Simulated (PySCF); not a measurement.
# TiCl2F2: electronic structure in real space, part 3 of 3


PySCF 2.14.0; Gaussian basis, gas phase. Earlier steps stand in the parts before.

### 6 Response to an electric field (PBE/def2-tzvp)

Contents of input.py:

```python
import numpy as np
from pyscf import gto, scf, dft
from pyscf.scf import atom_ks, atom_hf
from scipy.linalg import block_diag

def solve(mol, dm0=None, hcore=None):
    mf = (dft.UKS if mol.spin else dft.RKS)(mol, xc='pbe')
    mf.grids.level = 3
    mf = mf.density_fit(auxbasis='def2-universal-jkfit')
    mf.conv_tol, mf.max_cycle = 1e-8, 80
    if hcore is not None:
        mf.get_hcore = lambda *args: hcore
    mf.kernel(dm0)
    if not mf.converged:
        mf = mf.newton().run(mf.mo_coeff, mf.mo_occ, max_cycle=30)
    assert mf.converged, 'SCF not converged'
    return mf

mol = gto.M(atom='''
F      0.00012    -1.23641     1.46517
Ti    -0.00003    -0.39108     0.00000
F     -0.00012    -1.23642    -1.46516
Cl    -1.66531     0.90764     0.00005
Cl     1.66535     0.90761    -0.00005
''', basis='def2-tzvp', charge=0, spin=0, verbose=4)
field = np.array([0.004, 0.0, 0.0])  # atomic units
mol.set_common_orig(mol.atom_charges() @ mol.atom_coords() / mol.atom_charges().sum())
mf = solve(mol)
out = dict(dm0=mf.make_rdm1(), d0=mf.dip_moment(unit='AU'), e0=mf.e_tot)
for name, sign in (('p', 1), ('m', -1)):
    h = mf.get_hcore() + sign * np.einsum('x,xij->ij', field, mol.intor('int1e_r'))
    mi = solve(mol, mf.make_rdm1(), h)
    out.update({'dm' + name: mi.make_rdm1(), 'd' + name: mi.dip_moment(unit='AU'), 'e' + name: mi.e_tot})
# spherically averaged free atoms, for the promolecule
atm = atom_ks.get_atm_nrks(mol, xc='pbe')
pro = block_diag(*[(atm[a[0]][2] * atm[a[0]][3]) @ atm[a[0]][2].T for a in mol._atom])
np.savez('result.npz', pro=pro, **out)
```

Started as:

```
$ OMP_NUM_THREADS=1 python input.py
```

Output:

```text
[ENV] PYSCF_TMPDIR <dir>
[ENV] PYSCF_MAX_MEMORY 2200
[INPUT] verbose = 4
[INPUT] num. atoms = 5
[INPUT] num. electrons = 74
[INPUT] charge = 0
[INPUT] spin (= nelec alpha-beta = 2S) = 0
[INPUT] symmetry False subgroup None
[INPUT] Mole.unit = angstrom
[INPUT] Symbol           X                Y                Z      unit          X                Y                Z       unit  Magmom
[INPUT]  1 F      0.000120000000  -1.236410000000   1.465170000000 AA    0.000226767135  -2.336476277673   2.768770025929 Bohr   0.0
[INPUT]  2 Ti    -0.000030000000  -0.391080000000   0.000000000000 AA   -0.000056691784  -0.739034092795   0.000000000000 Bohr   0.0
[INPUT]  3 F     -0.000120000000  -1.236420000000  -1.465160000000 AA   -0.000226767135  -2.336495174935  -2.768751128668 Bohr   0.0
[INPUT]  4 Cl    -1.665310000000   0.907640000000   0.000050000000 AA   -3.146979812499   1.715191019700   0.000094486306 Bohr   0.0
[INPUT]  5 Cl     1.665350000000   0.907610000000  -0.000050000000 AA    3.147055401544   1.715134327916  -0.000094486306 Bohr   0.0

nuclear repulsion = 476.836386272292
number of shells = 63
number of NR pGTOs = 310
number of NR cGTOs = 181
basis = def2-tzvp
ecp = {}

******** <class 'pyscf.df.df_jk.DFRKS'> ********
method = DFRKS
initial guess = minao
damping factor = 0
level_shift factor = 0
DIIS = <class 'pyscf.scf.diis.CDIIS'>
diis_start_cycle = 1
diis_space = 8
diis_damp = 0
SCF conv_tol = 1e-08
SCF conv_tol_grad = None
SCF max_cycles = 80
direct_scf = False
XC library pyscf.dft.libxc version 7.0.0
    S. Lehtola, C. Steigemann, M. J.T. Oliveira, and M. A.L. Marques.,  SoftwareX 7, 1–5 (2018)
XC functionals = pbe
    J. P. Perdew, K. Burke, and M. Ernzerhof.,  Phys. Rev. Lett. 77, 3865 (1996)
    J. P. Perdew, K. Burke, and M. Ernzerhof.,  Phys. Rev. Lett. 78, 1396 (1997)
    J. P. Perdew, K. Burke, and M. Ernzerhof.,  Phys. Rev. Lett. 77, 3865 (1996)
    J. P. Perdew, K. Burke, and M. Ernzerhof.,  Phys. Rev. Lett. 78, 1396 (1997)
radial grids:
    Treutler-Ahlrichs [JCP 102, 346 (1995); DOI:10.1063/1.469408] (M4) radial grids

becke partition: Becke, JCP 88, 2547 (1988); DOI:10.1063/1.454033
pruning grids: <function nwchem_prune at 0xe3742e69b600>
grids dens level: 3
symmetrized grids: False
atomic radii adjust function: <function treutler_atomic_radii_adjust at 0xe3742e6d0540>
small_rho_cutoff = 0
Set gradient conv threshold to 0.0001
Initial guess from minao.
tot grids = 87192
init E= -1969.38375133447
  HOMO = -0.361633636138343  LUMO = -0.176980452581919  gap/eV = 5.02467
cycle= 1 E= -1969.00192160474  delta_E= 0.382  |g|= 1.05  |ddm|= 2.44
  HOMO = -0.228953263330853  LUMO = -0.21332448191457  gap/eV = 0.42528
cycle= 2 E= -1959.83731251499  delta_E= 9.16  |g|= 8.49  |ddm|=  2.6
  HOMO = -0.256823498669543  LUMO = -0.11909980738653  gap/eV = 3.74765
cycle= 3 E= -1969.05841792594  delta_E= -9.22  |g|= 0.934  |ddm|=  2.1
  HOMO = -0.307856632616763  LUMO = -0.172263330792449  gap/eV = 3.68968
cycle= 4 E= -1969.16991620955  delta_E= -0.111  |g|=  0.3  |ddm|= 0.412
  HOMO = -0.310308331529588  LUMO = -0.149557759585553  gap/eV = 4.37425
cycle= 5 E= -1969.18359367742  delta_E= -0.0137  |g|= 0.121  |ddm|= 0.184
  HOMO = -0.30318130901273  LUMO = -0.152435998946079  gap/eV = 4.10199
cycle= 6 E= -1969.18672052189  delta_E= -0.00313  |g|= 0.0389  |ddm|= 0.0906
  HOMO = -0.305013338066682  LUMO = -0.152419521046559  gap/eV = 4.15229
cycle= 7 E= -1969.18698751859  delta_E= -0.000267  |g|= 0.0104  |ddm|= 0.0188
  HOMO = -0.305277864440309  LUMO = -0.152278277903876  gap/eV = 4.16333
cycle= 8 E= -1969.18701246273  delta_E= -2.49e-05  |g|= 0.00154  |ddm|= 0.00555
  HOMO = -0.305370828555141  LUMO = -0.152219395613218  gap/eV = 4.16746
cycle= 9 E= -1969.18701314655  delta_E= -6.84e-07  |g|= 8.53e-05  |ddm|= 0.00125
  HOMO = -0.305367513442088  LUMO = -0.152217556592886  gap/eV = 4.16742
cycle= 10 E= -1969.18701314733  delta_E= -7.8e-10  |g|= 5.13e-05  |ddm|= 5.64e-05
  HOMO = -0.305366398539733  LUMO = -0.152228446780724  gap/eV = 4.16710
Extra cycle  E= -1969.18701314071  delta_E= 6.62e-09  |g|= 0.00019  |ddm|= 0.000114
converged SCF energy = -1969.18701314071
Dipole moment(X, Y, Z, A.U.): -0.00022, -0.12960,  0.00017

******** <class 'pyscf.df.df_jk.DFRKS'> ********
method = DFRKS
initial guess = minao
damping factor = 0
level_shift factor = 0
DIIS = <class 'pyscf.scf.diis.CDIIS'>
diis_start_cycle = 1
diis_space = 8
diis_damp = 0
SCF conv_tol = 1e-08
SCF conv_tol_grad = None
SCF max_cycles = 80
direct_scf = False
XC library pyscf.dft.libxc version 7.0.0
    S. Lehtola, C. Steigemann, M. J.T. Oliveira, and M. A.L. Marques.,  SoftwareX 7, 1–5 (2018)
XC functionals = pbe
    J. P. Perdew, K. Burke, and M. Ernzerhof.,  Phys. Rev. Lett. 77, 3865 (1996)
    J. P. Perdew, K. Burke, and M. Ernzerhof.,  Phys. Rev. Lett. 78, 1396 (1997)
    J. P. Perdew, K. Burke, and M. Ernzerhof.,  Phys. Rev. Lett. 77, 3865 (1996)
    J. P. Perdew, K. Burke, and M. Ernzerhof.,  Phys. Rev. Lett. 78, 1396 (1997)
radial grids:
    Treutler-Ahlrichs [JCP 102, 346 (1995); DOI:10.1063/1.469408] (M4) radial grids

becke partition: Becke, JCP 88, 2547 (1988); DOI:10.1063/1.454033
pruning grids: <function nwchem_prune at 0xe3742e69b600>
grids dens level: 3
symmetrized grids: False
atomic radii adjust function: <function treutler_atomic_radii_adjust at 0xe3742e6d0540>
small_rho_cutoff = 0
Overwritten attributes  get_hcore  of <class 'pyscf.df.df_jk.DFRKS'>
Set gradient conv threshold to 0.0001
tot grids = 87192
init E= -1969.1870122786
  HOMO = -0.302579349047781  LUMO = -0.152091842234187  gap/eV = 4.09497
cycle= 1 E= -1969.18638528869  delta_E= 0.000627  |g|= 0.0566  |ddm|= 0.12
  HOMO = -0.3046115491245  LUMO = -0.150188499451405  gap/eV = 4.20207
cycle= 2 E= -1969.18206626741  delta_E= 0.00432  |g|= 0.131  |ddm|= 0.175
  HOMO = -0.304990595552478  LUMO = -0.153253078159804  gap/eV = 4.12899
cycle= 3 E= -1969.18748590862  delta_E= -0.00542  |g|= 0.0205  |ddm|= 0.116
  HOMO = -0.304988743801333  LUMO = -0.151413147657422  gap/eV = 4.17900
cycle= 4 E= -1969.18753584879  delta_E= -4.99e-05  |g|= 0.0142  |ddm|= 0.0152
  HOMO = -0.304898439477236  LUMO = -0.152178009270121  gap/eV = 4.15573
cycle= 5 E= -1969.18757554159  delta_E= -3.97e-05  |g|= 0.00105  |ddm|= 0.0068
  HOMO = -0.304859842579735  LUMO = -0.152196756449347  gap/eV = 4.15417
cycle= 6 E= -1969.18757587725  delta_E= -3.36e-07  |g|= 0.00045  |ddm|= 0.00123
  HOMO = -0.304872558897287  LUMO = -0.152174906927278  gap/eV = 4.15511
cycle= 7 E= -1969.18757591149  delta_E= -3.42e-08  |g|= 0.000234  |ddm|= 0.000351
  HOMO = -0.304867114869531  LUMO = -0.152177654572904  gap/eV = 4.15489
cycle= 8 E= -1969.18757592257  delta_E= -1.11e-08  |g|= 3.94e-05  |ddm|= 0.000143
  HOMO = -0.304868040585729  LUMO = -0.152178326914913  gap/eV = 4.15490
cycle= 9 E= -1969.18757592278  delta_E= -2.15e-10  |g|= 2.81e-05  |ddm|= 3.01e-05
  HOMO = -0.304869917430881  LUMO = -0.15217516940462  gap/eV = 4.15504
Extra cycle  E= -1969.18757592149  delta_E= 1.3e-09  |g|= 8.68e-05  |ddm|= 5.78e-05
converged SCF energy = -1969.18757592149
Dipole moment(X, Y, Z, A.U.):  0.28147, -0.12902, -0.00013

******** <class 'pyscf.df.df_jk.DFRKS'> ********
method = DFRKS
initial guess = minao
damping factor = 0
level_shift factor = 0
DIIS = <class 'pyscf.scf.diis.CDIIS'>
diis_start_cycle = 1
diis_space = 8
diis_damp = 0
SCF conv_tol = 1e-08
SCF conv_tol_grad = None
SCF max_cycles = 80
direct_scf = False
XC library pyscf.dft.libxc version 7.0.0
    S. Lehtola, C. Steigemann, M. J.T. Oliveira, and M. A.L. Marques.,  SoftwareX 7, 1–5 (2018)
XC functionals = pbe
    J. P. Perdew, K. Burke, and M. Ernzerhof.,  Phys. Rev. Lett. 77, 3865 (1996)
    J. P. Perdew, K. Burke, and M. Ernzerhof.,  Phys. Rev. Lett. 78, 1396 (1997)
    J. P. Perdew, K. Burke, and M. Ernzerhof.,  Phys. Rev. Lett. 77, 3865 (1996)
    J. P. Perdew, K. Burke, and M. Ernzerhof.,  Phys. Rev. Lett. 78, 1396 (1997)
radial grids:
    Treutler-Ahlrichs [JCP 102, 346 (1995); DOI:10.1063/1.469408] (M4) radial grids

becke partition: Becke, JCP 88, 2547 (1988); DOI:10.1063/1.454033
pruning grids: <function nwchem_prune at 0xe3742e69b600>
grids dens level: 3
symmetrized grids: False
atomic radii adjust function: <function treutler_atomic_radii_adjust at 0xe3742e6d0540>
small_rho_cutoff = 0
Set gradient conv threshold to 0.0001
tot grids = 87192
init E= -1969.18701400282
  HOMO = -0.302588740104702  LUMO = -0.152091329543337  gap/eV = 4.09524
cycle= 1 E= -1969.1863889337  delta_E= 0.000625  |g|= 0.0565  |ddm|= 0.12
  HOMO = -0.304610948186974  LUMO = -0.15019411597692  gap/eV = 4.20190
cycle= 2 E= -1969.18207943507  delta_E= 0.00431  |g|= 0.131  |ddm|= 0.174
  HOMO = -0.304993230007741  LUMO = -0.153250813088159  gap/eV = 4.12912
cycle= 3 E= -1969.18748751591  delta_E= -0.00541  |g|= 0.0205  |ddm|= 0.116
  HOMO = -0.304991818059127  LUMO = -0.151412585343173  gap/eV = 4.17910
cycle= 4 E= -1969.18753707486  delta_E= -4.96e-05  |g|= 0.0142  |ddm|= 0.0151
  HOMO = -0.304901675278989  LUMO = -0.152178021276404  gap/eV = 4.15582
cycle= 5 E= -1969.18757680794  delta_E= -3.97e-05  |g|= 0.00105  |ddm|= 0.0068
  HOMO = -0.304863094965421  LUMO = -0.152196765316283  gap/eV = 4.15426
cycle= 6 E= -1969.18757714355  delta_E= -3.36e-07  |g|= 0.000453  |ddm|= 0.00123
  HOMO = -0.30487577610973  LUMO = -0.152175016195048  gap/eV = 4.15520
cycle= 7 E= -1969.18757717834  delta_E= -3.48e-08  |g|= 0.000234  |ddm|= 0.000352
  HOMO = -0.304870409112434  LUMO = -0.152177633338432  gap/eV = 4.15498
cycle= 8 E= -1969.18757718934  delta_E= -1.1e-08  |g|= 3.98e-05  |ddm|= 0.000143
  HOMO = -0.304871283016204  LUMO = -0.152178345454473  gap/eV = 4.15499
cycle= 9 E= -1969.18757718956  delta_E= -2.19e-10  |g|= 2.84e-05  |ddm|= 3.03e-05
  HOMO = -0.304873244897026  LUMO = -0.152175112272846  gap/eV = 4.15513
Extra cycle  E= -1969.18757718823  delta_E= 1.33e-09  |g|= 8.77e-05  |ddm|= 5.88e-05
converged SCF energy = -1969.18757718823
Dipole moment(X, Y, Z, A.U.): -0.28179, -0.12903, -0.00013
Spherically averaged atomic KS for {'Ti', 'F', 'Cl'}

******** <class 'pyscf.scf.atom_ks.AtomSphAverageRKS'> ********
method = AtomSphAverageRKS
initial guess = vsap
damping factor = 0
level_shift factor = 0
diis_start_cycle = 1
diis_space = 12
SCF conv_tol = 1e-09
SCF conv_tol_grad = None
SCF max_cycles = 50
direct_scf = True
direct_scf_tol = 1e-13
XC library pyscf.dft.libxc version 7.0.0
    S. Lehtola, C. Steigemann, M. J.T. Oliveira, and M. A.L. Marques.,  SoftwareX 7, 1–5 (2018)
XC functionals = pbe
    J. P. Perdew, K. Burke, and M. Ernzerhof.,  Phys. Rev. Lett. 77, 3865 (1996)
    J. P. Perdew, K. Burke, and M. Ernzerhof.,  Phys. Rev. Lett. 78, 1396 (1997)
    J. P. Perdew, K. Burke, and M. Ernzerhof.,  Phys. Rev. Lett. 77, 3865 (1996)
    J. P. Perdew, K. Burke, and M. Ernzerhof.,  Phys. Rev. Lett. 78, 1396 (1997)
radial grids:
    Treutler-Ahlrichs [JCP 102, 346 (1995); DOI:10.1063/1.469408] (M4) radial grids

becke partition: Becke, JCP 88, 2547 (1988); DOI:10.1063/1.454033
pruning grids: <function nwchem_prune at 0xe3742e69b600>
grids dens level: 3
symmetrized grids: False
atomic radii adjust function: <function treutler_atomic_radii_adjust at 0xe3742e6d0540>
User specified grid scheme (100, 434)
small_rho_cutoff = 0
Set gradient conv threshold to 3.16228e-05
tot grids = 25232
init E= 377.196150578791
cycle= 1 E= 377.194567960826  delta_E= -0.00158  |g|=    0  |ddm|= 0.119
cycle= 2 E= 377.19599269976  delta_E= 0.00142  |g|=    0  |ddm|= 0.114
cycle= 3 E= 377.192370039438  delta_E= -0.00362  |g|=    0  |ddm|= 0.0571
cycle= 4 E= 377.192394423756  delta_E= 2.44e-05  |g|=    0  |ddm|= 0.0152
cycle= 5 E= 377.192329476828  delta_E= -6.49e-05  |g|=    0  |ddm|= 0.00764
cycle= 6 E= 377.192329900324  delta_E= 4.23e-07  |g|=    0  |ddm|= 0.002
cycle= 7 E= 377.192328780578  delta_E= -1.12e-06  |g|=    0  |ddm|= 0.001
cycle= 8 E= 377.192328787939  delta_E= 7.36e-09  |g|=    0  |ddm|= 0.000264
cycle= 9 E= 377.192328768459  delta_E= -1.95e-08  |g|=    0  |ddm|= 0.000132
cycle= 10 E= 377.192328768587  delta_E= 1.28e-10  |g|=    0  |ddm|= 3.49e-05
Extra cycle  E= 377.192328768791  delta_E= 2.04e-10  |g|=    0  |ddm|= 4.41e-05
Atomic HF for atom  F  converged. SCF energy = 377.192328768791

******** <class 'pyscf.scf.atom_ks.AtomSphAverageRKS'> ********
method = AtomSphAverageRKS
initial guess = vsap
damping factor = 0
level_shift factor = 0
diis_start_cycle = 1
diis_space = 12
SCF conv_tol = 1e-09
SCF conv_tol_grad = None
SCF max_cycles = 50
direct_scf = True
direct_scf_tol = 1e-13
XC library pyscf.dft.libxc version 7.0.0
    S. Lehtola, C. Steigemann, M. J.T. Oliveira, and M. A.L. Marques.,  SoftwareX 7, 1–5 (2018)
XC functionals = pbe
    J. P. Perdew, K. Burke, and M. Ernzerhof.,  Phys. Rev. Lett. 77, 3865 (1996)
    J. P. Perdew, K. Burke, and M. Ernzerhof.,  Phys. Rev. Lett. 78, 1396 (1997)
    J. P. Perdew, K. Burke, and M. Ernzerhof.,  Phys. Rev. Lett. 77, 3865 (1996)
    J. P. Perdew, K. Burke, and M. Ernzerhof.,  Phys. Rev. Lett. 78, 1396 (1997)
radial grids:
    Treutler-Ahlrichs [JCP 102, 346 (1995); DOI:10.1063/1.469408] (M4) radial grids

becke partition: Becke, JCP 88, 2547 (1988); DOI:10.1063/1.454033
pruning grids: <function nwchem_prune at 0xe3742e69b600>
grids dens level: 3
symmetrized grids: False
atomic radii adjust function: <function treutler_atomic_radii_adjust at 0xe3742e6d0540>
User specified grid scheme (100, 434)
small_rho_cutoff = 0
Set gradient conv threshold to 3.16228e-05
tot grids = 23144
init E= -372.200988142462
cycle= 1 E= -372.196921097925  delta_E= 0.00407  |g|=    0  |ddm|= 1.24
cycle= 2 E= -372.171028610994  delta_E= 0.0259  |g|=    0  |ddm|= 0.957
cycle= 3 E= -372.220114126322  delta_E= -0.0491  |g|=    0  |ddm|= 0.43
cycle= 4 E= -372.219605039145  delta_E= 0.000509  |g|=    0  |ddm|= 0.151
cycle= 5 E= -372.220969927323  delta_E= -0.00136  |g|=    0  |ddm|= 0.0826
cycle= 6 E= -372.220959852463  delta_E= 1.01e-05  |g|=    0  |ddm|= 0.0213
cycle= 7 E= -372.220985029182  delta_E= -2.52e-05  |g|=    0  |ddm|= 0.011
cycle= 8 E= -372.220984828642  delta_E= 2.01e-07  |g|=    0  |ddm|= 0.00301
cycle= 9 E= -372.220985334008  delta_E= -5.05e-07  |g|=    0  |ddm|= 0.00156
cycle= 10 E= -372.220985330006  delta_E= 4e-09  |g|=    0  |ddm|= 0.000429
cycle= 11 E= -372.220985340079  delta_E= -1.01e-08  |g|=    0  |ddm|= 0.000221
cycle= 12 E= -372.220985340083  delta_E= -4.32e-12  |g|=    0  |ddm|= 1.15e-06
Extra cycle  E= -372.220985340007  delta_E= 7.62e-11  |g|=    0  |ddm|= 6.1e-05
Atomic HF for atom  Ti  converged. SCF energy = -372.220985340007

******** <class 'pyscf.scf.atom_ks.AtomSphAverageRKS'> ********
method = AtomSphAverageRKS
initial guess = vsap
damping factor = 0
level_shift factor = 0
diis_start_cycle = 1
diis_space = 12
SCF conv_tol = 1e-09
SCF conv_tol_grad = None
SCF max_cycles = 50
direct_scf = True
direct_scf_tol = 1e-13
XC library pyscf.dft.libxc version 7.0.0
    S. Lehtola, C. Steigemann, M. J.T. Oliveira, and M. A.L. Marques.,  SoftwareX 7, 1–5 (2018)
XC functionals = pbe
    J. P. Perdew, K. Burke, and M. Ernzerhof.,  Phys. Rev. Lett. 77, 3865 (1996)
    J. P. Perdew, K. Burke, and M. Ernzerhof.,  Phys. Rev. Lett. 78, 1396 (1997)
    J. P. Perdew, K. Burke, and M. Ernzerhof.,  Phys. Rev. Lett. 77, 3865 (1996)
    J. P. Perdew, K. Burke, and M. Ernzerhof.,  Phys. Rev. Lett. 78, 1396 (1997)
radial grids:
    Treutler-Ahlrichs [JCP 102, 346 (1995); DOI:10.1063/1.469408] (M4) radial grids

becke partition: Becke, JCP 88, 2547 (1988); DOI:10.1063/1.454033
pruning grids: <function nwchem_prune at 0xe3742e69b600>
grids dens level: 3
symmetrized grids: False
atomic radii adjust function: <function treutler_atomic_radii_adjust at 0xe3742e6d0540>
User specified grid scheme (100, 434)
small_rho_cutoff = 0
Set gradient conv threshold to 3.16228e-05
tot grids = 23744
init E= 16.8919706551939
cycle= 1 E= 16.8902990793676  delta_E= -0.00167  |g|=    0  |ddm|= 0.136
cycle= 2 E= 16.89014111386  delta_E= -0.000158  |g|=    0  |ddm|= 0.0935
cycle= 3 E= 16.8897161472886  delta_E= -0.000425  |g|=    0  |ddm|= 0.05
cycle= 4 E= 16.8897149793896  delta_E= -1.17e-06  |g|=    0  |ddm|= 0.00917
cycle= 5 E= 16.8897116806314  delta_E= -3.3e-06  |g|=    0  |ddm|= 0.00452
cycle= 6 E= 16.8897116733588  delta_E= -7.27e-09  |g|=    0  |ddm|= 0.000669
cycle= 7 E= 16.8897116522321  delta_E= -2.11e-08  |g|=    0  |ddm|= 0.000303
cycle= 8 E= 16.8897116522528  delta_E= 2.07e-11  |g|=    0  |ddm|= 3.73e-05
Extra cycle  E= 16.8897116522305  delta_E= -2.23e-11  |g|=    0  |ddm|= 4.04e-05
Atomic HF for atom  Cl  converged. SCF energy = 16.8897116522305
```

It took 72 s on 1 thread of Arm Neoverse V2, shared host; peak memory 0.61 GiB.

### 7 Post-processing

Change of the density in a field of 0.21 V/Å.

The induced dipole is 0.72 D (along the field); α along this axis, from the fields in both directions, is 70 bohr³ (10.4 Å³).

### 8 Results

The summary covers parts 1 to 3.

```
                                      quantity            value
                 dipole moment (PBE/def2-tzvp)           0.33 D
                    HOMO, LUMO (PBE/def2-tzvp)  -8.31, -4.14 eV
    vertical ionisation energy (PBE/def2-tzvp)         11.49 eV
polarisability along the field (PBE/def2-tzvp)       70.4 bohr³
```

**Reading.** At PBE/def2-tzvp: The highest Hirshfeld charge is on Ti2 (+0.55 e), the lowest on F1 and F3 (−0.18 e). The ionisation energy from two SCF runs, 11.49 eV, lies 3.2 eV above −ε(HOMO) = 8.31 eV of the same level, PBE/def2-tzvp, since self-interaction lifts this functional's HOMO. The geometry was not optimised at these levels.
